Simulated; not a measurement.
**C2H3NTe: a spread of methods and bases**

How do the results and run time of C2H3NTe respond when the settings are drawn wide?

The runs use an electronic-structure code, Gaussian basis; the settings change from run to run.

## 1. The relaxed structure

The geometry comes from an earlier relaxation with PBE0-D4 in a triple-zeta def2 set; it is a stationary point, not always the lowest conformer. Te takes a core potential in def2 sets; no spin-orbit term is included.

SMILES `NC1=C[Te]1`, 7 atoms, charge 0, spin multiplicity 1.

Atoms are counted from 1 here; the program's logs count them from 0.

Bond lengths: N1–C2 1.346 Å, N1–H5 1.005 Å, N1–H6 1.009 Å, C2–C3 1.283 Å, C2–Te4 2.149 Å, C3–Te4 2.183 Å, C3–H7 1.073 Å. Angles: C2–N1–H5 116.6°, C2–N1–H6 116.7°, H5–N1–H6 114.9°, N1–C2–C3 149.5°, N1–C2–Te4 136.1°, C3–C2–Te4 74.2°, C2–C3–Te4 71.3°, C2–C3–H7 151.3°, Te4–C3–H7 137.3°, C2–Te4–C3 34.4°.

## 2. PBE0-DH/def2-mTZVP

Options: relativity set to none.

in.yaml

```yaml
crystal:
  periodic: [false, false, false]
  atoms:
    - {symbol: N, position_ang: [-0.429701, 1.167204, 0.110481]}
    - {symbol: C, position_ang: [-0.001781, -0.085172, -0.137372]}
    - {symbol: C, position_ang: [0.820420, -1.039562, 0.103449]}
    - {symbol: Te, position_ang: [-0.441143, -1.612748, -1.583330]}
    - {symbol: H, position_ang: [-1.360956, 1.393358, -0.193458]}
    - {symbol: H, position_ang: [-0.162376, 1.570678, 0.996250]}
    - {symbol: H, position_ang: [1.636735, -1.461759, 0.658179]}
basis:
  gaussian: {orbitals: def2-mTZVP}
hamiltonian: {xc: {name: PBE0-DH}, pseudopotentials: {relativity: none}}
```

The run is started by

```bash
$ dft run in.yaml --threads 2 --pin off --events-out ev --progress --plain --max-ram 4352MiB
```

What it wrote:

```text
Functional definition: PBE0-DH
  name "PBE0-DH"
  cite "Brémond & Adamo, J. Chem. Phys. 135, 024106 (2011) doi:10.1063/1.3604569"
  cite "Perdew, Burke & Ernzerhof, Phys. Rev. Lett. 77, 3865 (1996) doi:10.1103/PhysRevLett.77.3865"
  parameter a = 1/2
  parameter c = 1/8
  exchange = (1 - a)*pbe_x + a*exact_x
  correlation = (1 - c)*pbe_c + c*(mp2_os + mp2_ss)
1030 factors; integrals over basis functions are off by at most 9.3e-4 eV
mean field evaluation 1: about -10889.7424 eV, gradient 4.9e1 eV
mean field evaluation 2: about -10889.8739 eV, gradient 4.8e1 eV
mean field evaluation 4: about -10895.0295 eV, gradient 7.5e0 eV
mean field evaluation 8: about -10895.1904 eV, gradient 6.0e-1 eV
mean field evaluation 16: about -10895.1913 eV, gradient 3.9e-4 eV
mean field -10895.19132176 eV, -400.3908960488 hartree, gradient 6.3e-6 eV, S^2 0.000000; 0 other end points of the search recorded, 0 dependent functions left out
7 core orbitals not correlated: weight in the atoms' cores, before any rotation towards them, 1.000 or more for the frozen orbitals, at most 0.000 for the correlated occupied ones
reference -10895.19133942 eV, -400.3908966977 hartree; 16, 16 occupied and 79, 79 virtual orbitals, 1030 factors
second order -20.57132161 eV of doubles, -0.00000000 eV of singles
Total energy: -10897.76275462 eV, -400.4853944634 hartree
```

Wall time 1.4 s (2 threads of Intel Xeon 6975P-C, shared host).

## 3. RPBE/def2-TZVP

Set apart from the defaults: charge +1, multiplicity 2, the search for lower states set to light.

in.yaml: that of step 2 with these lines changed.

```diff
@@ -11,3 +11,6 @@
 basis:
-  gaussian: {orbitals: def2-mTZVP}
-hamiltonian: {xc: {name: PBE0-DH}, pseudopotentials: {relativity: none}}
+  gaussian: {orbitals: def2-TZVP}
+total_charge: 1
+magnetization: {spin_polarized: true, initial_magnetization: 1}
+hamiltonian: {xc: {name: RPBE}}
+scf: {lower_state_search: light}
```

Same command.

What it wrote:

```text
Functional definition: RPBE
  name "RPBE"
  cite "Hammer, Hansen & Nørskov, Phys. Rev. B 59, 7413 (1999) doi:10.1103/PhysRevB.59.7413"
  cite "Perdew, Burke & Ernzerhof, Phys. Rev. Lett. 77, 3865 (1996) doi:10.1103/PhysRevLett.77.3865"
  parameter kappa = 0.804
  parameter beta = 0.06672455060314922
  exchange = rpbe_x(kappa = kappa, mu = beta*pi^2/3)
  correlation = pbe_c(beta = beta)
1033 factors; their error is unknown
mean field evaluation 1: about -10833.4477 eV, gradient 1.0e2 eV
mean field evaluation 2: about -9931.7531 eV, gradient 3.2e2 eV
mean field evaluation 4: about -10884.7054 eV, gradient 5.1e1 eV
mean field evaluation 8: about -10900.5568 eV, gradient 2.4e0 eV
mean field evaluation 16: about -10900.4426 eV, gradient 5.3e-2 eV
mean field -10900.44262844 eV, -400.5838780097 hartree, gradient 2.2e-5 eV, S^2 0.754314; 0 other end points of the search recorded, 0 dependent functions left out
reference -10900.44266523 eV, -400.5838793617 hartree; 23, 22 occupied and 138, 139 virtual orbitals, 1033 factors
Total energy: -10900.44266523 eV, -400.5838793617 hartree
```

Wall time 1.9 s (2 threads of Intel Xeon 6975P-C, shared host).

⟨S²⟩ 0.754.

## 4. wB97X-V/def2-mTZVPP

This run has multiplicity 3.

in.yaml: that of step 3 with these lines changed.

```diff
@@ -11,6 +11,4 @@
 basis:
-  gaussian: {orbitals: def2-TZVP}
-total_charge: 1
-magnetization: {spin_polarized: true, initial_magnetization: 1}
-hamiltonian: {xc: {name: RPBE}}
-scf: {lower_state_search: light}
+  gaussian: {orbitals: def2-mTZVPP}
+magnetization: {spin_polarized: true, initial_magnetization: 2}
+hamiltonian: {xc: {name: wB97X-V}}
```

The command is unchanged.

What it wrote (excerpt; [...] marks lines left out):

```text
Functional definition: wB97X-V
  name "wB97X-V"
  cite "Mardirossian & Head-Gordon, Phys. Chem. Chem. Phys. 16, 9904 (2014) doi:10.1039/C3CP54374A"
  cite "Becke, J. Chem. Phys. 107, 8554 (1997) doi:10.1063/1.475007"
  cite "Vydrov & Van Voorhis, J. Chem. Phys. 133, 244103 (2010) doi:10.1063/1.3521275"
[...]
      + integral(e_c_pw_opposite_spin*poly(b97_u_opposite, cos0, cos1)) + vv10(b, c)
1088 factors; their error is unknown
257 factors; integrals over basis functions are off by at most 1.8e-5 eV
[...]
mean field -10900.95676076 eV, -400.6027720241 hartree, gradient 1.6e-5 eV, S^2 2.014741; 2 other end points of the search recorded, 0 dependent functions left out
reference -10900.95676015 eV, -400.6027720015 hartree; 24, 22 occupied and 89, 91 virtual orbitals, 1088 factors
Total energy: -10900.95676015 eV, -400.6027720015 hartree
```

Wall time 13 s (2 threads of Intel Xeon 6975P-C, shared host); peak memory 0.58 GiB.

⟨S²⟩ 2.015.

## 5. CAM-B3LYP/def2-mTZVPP

Set apart from the defaults: unrestricted orbitals, coordinates scaled by 0.96, D3(BJ) with three-body dispersion.

in.yaml

```yaml
crystal:
  periodic: [false, false, false]
  atoms:
    - {symbol: N, position_ang: [-0.412513, 1.120516, 0.106062]}
    - {symbol: C, position_ang: [-0.001709, -0.081765, -0.131877]}
    - {symbol: C, position_ang: [0.787603, -0.997980, 0.099311]}
    - {symbol: Te, position_ang: [-0.423497, -1.548238, -1.519997]}
    - {symbol: H, position_ang: [-1.306518, 1.337624, -0.185719]}
    - {symbol: H, position_ang: [-0.155881, 1.507851, 0.956400]}
    - {symbol: H, position_ang: [1.571266, -1.403289, 0.631852]}
basis:
  gaussian: {orbitals: def2-mTZVPP}
magnetization: {spin_polarized: true, initial_magnetization: 0}
hamiltonian: {xc: {name: CAM-B3LYP}, dispersion: d3bjatm}
```

Launched as before.

What it wrote (excerpt; [...] marks lines left out):

```text
Functional definition: CAM-B3LYP
  name "CAM-B3LYP"
  cite "Yanai, Tew & Handy, Chem. Phys. Lett. 393, 51 (2004) doi:10.1016/j.cplett.2004.06.011"
  cite "Iikura, Tsuneda, Yanai & Hirao, J. Chem. Phys. 115, 3540 (2001) doi:10.1063/1.1383587"
  cite "Becke, Phys. Rev. A 38, 3098 (1988) doi:10.1103/PhysRevA.38.3098"
  cite "Lee, Yang & Parr, Phys. Rev. B 37, 785 (1988) doi:10.1103/PhysRevB.37.785"
  cite "Vosko, Wilk & Nusair, Can. J. Phys. 58, 1200 (1980) doi:10.1139/p80-159"
[...]
  # Exact exchange under (alpha + beta erf(omega r))/r, Becke's under what is left of 1/r.
[...]
1121 factors; their error is unknown
285 factors; integrals over basis functions are off by at most 4.1e-5 eV
[...]
mean field -10902.37698599 eV, -400.6549643385 hartree, gradient 3.9e-5 eV, S^2 0.000000; 0 other end points of the search recorded, 0 dependent functions left out
reference -10902.37709126 eV, -400.6549682071 hartree; 23, 23 occupied and 90, 90 virtual orbitals, 1121 factors
Total energy: -10902.51832096 eV, -400.6601583028 hartree
```

It took 1.8 s on 2 threads of Intel Xeon 6975P-C, shared host; peak memory 0.35 GiB.

⟨S²⟩ 0.000.

## 6. revPBE0/def2-SVPD

Set apart from the defaults: atoms shaken by 0.15 Å, the search for lower states set to off.

in.yaml

```yaml
crystal:
  periodic: [false, false, false]
  atoms:
    - {symbol: N, position_ang: [-0.458051, 1.204002, 0.105101]}
    - {symbol: C, position_ang: [-0.050773, -0.171609, -0.333162]}
    - {symbol: C, position_ang: [0.849345, -1.164557, 0.046389]}
    - {symbol: Te, position_ang: [-0.346932, -1.601204, -1.495905]}
    - {symbol: H, position_ang: [-1.426118, 1.146923, -0.099844]}
    - {symbol: H, position_ang: [-0.121899, 1.576137, 0.859536]}
    - {symbol: H, position_ang: [1.712177, -1.437121, 0.538073]}
basis:
  gaussian: {orbitals: def2-SVPD}
hamiltonian: {xc: {name: revPBE0}}
scf: {lower_state_search: off}
```

The command is unchanged.

What it wrote (excerpt; [...] marks lines left out):

```text
Functional definition: revPBE0
  name "revPBE0"
  cite "Zhang & Yang, Phys. Rev. Lett. 80, 890 (1998) doi:10.1103/PhysRevLett.80.890"
  cite "Adamo & Barone, J. Chem. Phys. 110, 6158 (1999) doi:10.1063/1.478522"
  cite "Perdew, Burke & Ernzerhof, Phys. Rev. Lett. 77, 3865 (1996) doi:10.1103/PhysRevLett.77.3865"
[...]
1130 factors; their error is unknown
[...]
mean field -10898.53313087 eV, -400.5137052683 hartree, gradient 1.5e-6 eV, S^2 0.000000; 0 other end points of the search recorded, 0 dependent functions left out
reference -10898.53318611 eV, -400.5137072985 hartree; 23, 23 occupied and 96, 96 virtual orbitals, 1130 factors
Total energy: -10898.53318611 eV, -400.5137072985 hartree
Checks for a lower state left out: stability, starts, cluster_reference, orbital_swaps, neighbouring_geometries, increment
```

Run time: 0.7 s. Hardware: 2 threads of Intel Xeon 6975P-C, shared host.

## 7. MP2/x2c-TZVPPall

This run has atoms shaken by 0.15 Å, a point charge of 2.00 e beside it.

in.yaml

```yaml
crystal:
  periodic: [false, false, false]
  atoms:
    - {symbol: N, position_ang: [-0.268366, 1.150517, -0.127734]}
    - {symbol: C, position_ang: [-0.061529, -0.134548, -0.093095]}
    - {symbol: C, position_ang: [0.911186, -1.080664, -0.230602]}
    - {symbol: Te, position_ang: [-0.333618, -1.313408, -1.495636]}
    - {symbol: H, position_ang: [-1.127251, 1.677626, -0.249799]}
    - {symbol: H, position_ang: [-0.210927, 1.627524, 0.918293]}
    - {symbol: H, position_ang: [1.667182, -1.296437, 0.425597]}
basis:
  gaussian: {orbitals: x2c-TZVPPall, point_charges: [{charge: 2.00, position_ang: [4.781, -0.125, 0.897]}]}
hamiltonian: {xc: {name: HF}}
correlation: {method: mp2}
output: {forces: true}
```

Launched as before.

What it wrote (excerpt; [...] marks lines left out):

```text
Functional definition: HF
  name "HF"
  cite "Fock, Z. Phys. 61, 126 (1930) doi:10.1007/BF01340294"
  parent pbe
[...]
1413 factors; integrals over basis functions are off by at most 9.4e-4 eV
[...]
mean field -188379.68622628 eV, -6922.8257804784 hartree, gradient 2.0e-6 eV, S^2 0.000000; 2 other end points of the search recorded, 0 dependent functions left out; unrestricted orbitals would lower it
21 core orbitals not correlated: weight in the atoms' cores, before any rotation towards them, 1.000 or more for the frozen orbitals, at most 0.000 for the correlated occupied ones
reference -188379.68622628 eV, -6922.8257804784 hartree; 16, 16 occupied and 158, 158 virtual orbitals, 1413 factors
second order -27.89571110 eV of doubles, -0.00000000 eV of singles
[...]
Total energy: -188407.58193738 eV, -6923.8509289529 hartree
Relativity: scalar
Atom 0 at    -0.268366     1.150517    -0.127734 Å, force    -0.303088     5.944138     6.222760 eV/Å
Atom 1 at    -0.061529    -0.134548    -0.093095 Å, force     3.072330     0.969334     2.358299 eV/Å
Atom 2 at     0.911186    -1.080664    -0.230602 Å, force     3.583001     4.103306     8.040290 eV/Å
Atom 3 at    -0.333618    -1.313408    -1.495636 Å, force    -8.313661    -7.029351   -13.360122 eV/Å
Atom 4 at    -1.127251     1.677626    -0.249799 Å, force    -0.888741    -1.438382    -1.517393 eV/Å
Atom 5 at    -0.210927     1.627524     0.918293 Å, force     1.177707    -1.393025    -2.705722 eV/Å
Atom 6 at     1.667182    -1.296437     0.425597 Å, force     2.051159    -1.053876     1.172472 eV/Å
Dipole moment:    -0.744453     0.523493     0.209045 e Å
```

Wall time 12 s (2 threads of Intel Xeon 6975P-C, shared host); peak memory 0.63 GiB.

Largest force 17.234 eV/Å, dipole 4.49 D.

## 8. BLYP/ANO-RCC-VTZP

Set apart from the defaults: D4 dispersion, high accuracy, the search for lower states set to full.

in.yaml

```yaml
crystal:
  periodic: [false, false, false]
  atoms:
    - {symbol: N, position_ang: [-0.429701, 1.167204, 0.110481]}
    - {symbol: C, position_ang: [-0.001781, -0.085172, -0.137372]}
    - {symbol: C, position_ang: [0.820420, -1.039562, 0.103449]}
    - {symbol: Te, position_ang: [-0.441143, -1.612748, -1.583330]}
    - {symbol: H, position_ang: [-1.360956, 1.393358, -0.193458]}
    - {symbol: H, position_ang: [-0.162376, 1.570678, 0.996250]}
    - {symbol: H, position_ang: [1.636735, -1.461759, 0.658179]}
basis:
  gaussian: {orbitals: ANO-RCC-VTZP}
hamiltonian: {xc: {name: BLYP}, dispersion: d4}
accuracy: high
scf: {lower_state_search: full}
output: {forces: true}
```

The command is unchanged.

What it wrote (excerpt; [...] marks lines left out):

```text
Functional definition: BLYP
  name "BLYP"
  cite "Becke, Phys. Rev. A 38, 3098 (1988) doi:10.1103/PhysRevA.38.3098"
  cite "Lee, Yang & Parr, Phys. Rev. B 37, 785 (1988) doi:10.1103/PhysRevB.37.785"
[...]
3691 factors; integrals over basis functions are off by at most 4.8e-9 eV
[...]
mean field -188486.34980338 eV, -6926.7455946376 hartree, gradient 9.2e-8 eV, S^2 0.000000; 0 other end points of the search recorded, 0 dependent functions left out
[...]
reference -188486.34986056 eV, -6926.7455967389 hartree; 37, 37 occupied and 163, 163 virtual orbitals, 3691 factors
Total energy: -188486.71427150 eV, -6926.7589885938 hartree
Relativity: scalar
Atom 0 at    -0.429701     1.167204     0.110481 Å, force     0.022951     0.356777    -0.058262 eV/Å
Atom 1 at    -0.001781    -0.085172    -0.137372 Å, force    -0.024896     0.114232     0.093127 eV/Å
Atom 2 at     0.820420    -1.039562     0.103449 Å, force     0.598674    -0.236341     0.475971 eV/Å
Atom 3 at    -0.441143    -1.612748    -1.583330 Å, force    -0.435750    -0.534895    -0.804993 eV/Å
Atom 4 at    -1.360956     1.393358    -0.193458 Å, force    -0.300896     0.123534    -0.072826 eV/Å
Atom 5 at    -0.162376     1.570678     0.996250 Å, force     0.057823     0.193850     0.301579 eV/Å
Atom 6 at     1.636735    -1.461759     0.658179 Å, force     0.082094    -0.017158     0.065403 eV/Å
Dipole moment:    -0.072619     0.441833     0.437808 e Å
```

Wall time 2.6 min (2 threads of Intel Xeon 6975P-C, shared host); peak memory 1.3 GiB.

Largest force 1.060 eV/Å, dipole 3.01 D.

## 9. wPBEh/ANO-RCC-VTZP

Options: high accuracy.

in.yaml: that of step 8 with these lines changed.

```diff
@@ -12,5 +12,3 @@
   gaussian: {orbitals: ANO-RCC-VTZP}
-hamiltonian: {xc: {name: BLYP}, dispersion: d4}
+hamiltonian: {xc: {name: wPBEh}}
 accuracy: high
-scf: {lower_state_search: full}
-output: {forces: true}
```

Launched as before.

What it wrote (excerpt; [...] marks lines left out):

```text
Functional definition: wPBEh
  name "wPBEh"
  cite "Heyd, Scuseria & Ernzerhof, J. Chem. Phys. 118, 8207 (2003) doi:10.1063/1.1564060"
  cite "Krukau, Vydrov, Izmaylov & Scuseria, J. Chem. Phys. 125, 224106 (2006) doi:10.1063/1.2404663"
  cite "Heyd & Scuseria, J. Chem. Phys. 120, 7274 (2004) doi:10.1063/1.1668634"
  cite "Ernzerhof & Perdew, J. Chem. Phys. 109, 3313 (1998) doi:10.1063/1.476928"
  cite "Perdew, Burke & Ernzerhof, Phys. Rev. Lett. 77, 3865 (1996) doi:10.1103/PhysRevLett.77.3865"
  parent pbe
[...]
3691 factors; integrals over basis functions are off by at most 4.8e-9 eV
135 factors; integrals over basis functions are off by at most 1.1e-9 eV
[...]
mean field -188465.86298463 eV, -6925.9927179350 hartree, gradient 3.6e-8 eV, S^2 0.000000; 0 other end points of the search recorded, 0 dependent functions left out
reference -188465.86299129 eV, -6925.9927181798 hartree; 37, 37 occupied and 163, 163 virtual orbitals, 3691 factors
Total energy: -188465.86299129 eV, -6925.9927181798 hartree
Relativity: scalar
```

Wall time 72 s (2 threads of Intel Xeon 6975P-C, shared host); peak memory 1.4 GiB.

## 10. SVWN5/def2-mTZVP

Set apart from the defaults: density fitting with def2-universal-jkfit, a grid of angular degree 11, a point charge of 0.50 e beside it, high accuracy.

in.yaml: that of step 9 with these lines changed.

```diff
@@ -11,4 +11,4 @@
 basis:
-  gaussian: {orbitals: ANO-RCC-VTZP}
-hamiltonian: {xc: {name: wPBEh}}
+  gaussian: {orbitals: def2-mTZVP, fitting: {mean_field: def2-universal-jkfit}, final_grid: {core_spheres: 5, valence_spheres: 4, degree: 11}, point_charges: [{charge: 0.50, position_ang: [5.678, 0.947, -0.223]}]}
+hamiltonian: {xc: {name: SVWN5}}
 accuracy: high
```

Launched as before.

What it wrote:

```text
Functional definition: SVWN5
  name "SVWN5"
  cite "Dirac, Proc. Camb. Phil. Soc. 26, 376 (1930) doi:10.1017/S0305004100016108"
  cite "Slater, Phys. Rev. 81, 385 (1951) doi:10.1103/PhysRev.81.385"
  cite "Vosko, Wilk & Nusair, Can. J. Phys. 58, 1200 (1980) doi:10.1139/p80-159"
  exchange = slater_x
  correlation = vwn5_c
499 factors; integrals over basis functions are off by at most 5.0e-1 eV
mean field evaluation 1: about -10841.7681 eV, gradient 9.4e1 eV
mean field evaluation 2: about -10704.4132 eV, gradient 2.1e2 eV
mean field evaluation 4: about -10858.9309 eV, gradient 3.9e1 eV
mean field evaluation 8: about -10863.1232 eV, gradient 4.5e-1 eV
mean field evaluation 16: about -10863.1410 eV, gradient 1.0e-3 eV
mean field -10863.14101118 eV, -399.2130688594 hartree, gradient 2.9e-8 eV, S^2 0.000000; 0 other end points of the search recorded, 0 dependent functions left out
reference -10863.14101543 eV, -399.2130690156 hartree; 23, 23 occupied and 79, 79 virtual orbitals, 499 factors
Total energy: -10863.14101543 eV, -399.2130690156 hartree
```

Wall time 0.3 s (2 threads of Intel Xeon 6975P-C, shared host).

## 11. All runs side by side

| level | charge | multiplicity | geometry | functions | energy (eV) | time |
| --- | --- | --- | --- | --- | --- | --- |
| PBE0-DH/def2-mTZVP | 0 | 1 | relaxed | 102 | -10897.763 | 1.4 s |
| RPBE/def2-TZVP | 1 | 2 | relaxed | 161 | -10900.443 | 1.9 s |
| wB97X-V/def2-mTZVPP | 0 | 3 | relaxed | 113 | -10900.957 | 13 s |
| CAM-B3LYP/def2-mTZVPP | 0 | 1 | scaled | 113 | -10902.518 | 1.8 s |
| revPBE0/def2-SVPD | 0 | 1 | shaken | 119 | -10898.533 | 0.7 s |
| MP2/x2c-TZVPPall | 0 | 1 | shaken, point charge | 195 | -188407.582 | 12 s |
| BLYP/ANO-RCC-VTZP | 0 | 1 | relaxed | 200 | -188486.714 | 2.6 min |
| wPBEh/ANO-RCC-VTZP | 0 | 1 | relaxed | 200 | -188465.863 | 72 s |
| SVWN5/def2-mTZVP | 0 | 1 | relaxed, point charge | 102 | -10863.141 | 0.3 s |

## 12. What came out

| quantity | value |
| --- | --- |
| runs | 9 |
| quickest | SVWN5/def2-mTZVP, 0.3 s |
| slowest | BLYP/ANO-RCC-VTZP, 2.6 min |
| spread of total energies, same state and geometry | 177589.0 eV |

In words: BLYP/ANO-RCC-VTZP took 517 times as long as SVWN5/def2-mTZVP. The jobs differ in tasks and options as well as level. The totals spread over 177589 eV; they can't be compared across methods or bases. Some of these runs are scalar-relativistic and others not, which shifts the totals of all-electron atoms past neon by eV; core potentials, where a basis has them, take the core out of the total altogether. At the PBE0-D4/def2-TZVP geometry and in the same state, runs without warnings or point charges leave forces up to 1.06 eV/Å (BLYP/ANO-RCC-VTZP).
